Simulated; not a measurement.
LiY3: the effect of target pressure

The system is LiY3.

```
Y Li
1.0
    -2.36719    2.36719    5.32664
     2.36719   -2.36719    5.32664
     2.36719    2.36719   -5.32664
Y Li
3 1
Cartesian
  0.0000 0.0000 5.3266
  2.3672 0.0000 2.6633
  0.0000 2.3672 2.6633
  0.0000 0.0000 0.0000
```

The cell comes from a database or a generator and needn't be the stable form of this composition.

Alike in all runs:

```yaml
Program: an electronic-structure code
Task: relaxation of cell and atoms
Functional: r2SCAN
Potentials_or_basis: built-in PAW
Cutoff: "500 eV (not typed: the program's choice for these potentials)"
k_mesh: 8 × 8 × 8
Occupations: fermi-dirac, width 0.05 eV
Spin: no spin polarisation
```

Each run relaxes the cell or the atoms first.

**Question.** One run gave: relaxed volume 18.67 Å³/atom. Which target pressure did it use?
A. 20 GPa
B. 10 GPa
C. 0 GPa
D. 30 GPa
E. 5 GPa

**Answer.** D.

```tsv
target pressure	relaxed volume (Å³/atom)
0 GPa	30.40
2 GPa	28.71
5 GPa	26.74
10 GPa	24.13
20 GPa	20.73
30 GPa	18.67
```

Caveats: the plane-wave basis is chosen anew once the cell has moved, so the energies of steps on either side of that aren't comparable; the PAW data sets come from PBE, with cores solved anew for the run's functional, which leaves a small shift of forces and pressure; the volume moved by over 15 % (some runs).

Run times: 6 timed runs behind this (r2SCAN cell relaxation; inputs of 4 atoms) took 50 to 72 s of wall time each (median 57 s), on 2 threads of Arm Neoverse V2. Launch command: `dft run input.yaml --threads 2 --pin off --max-ram 5632MiB --backend cpu --events-out ev --progress --plain --runs-dir out`. The hosts were shared, and the program was a development build.
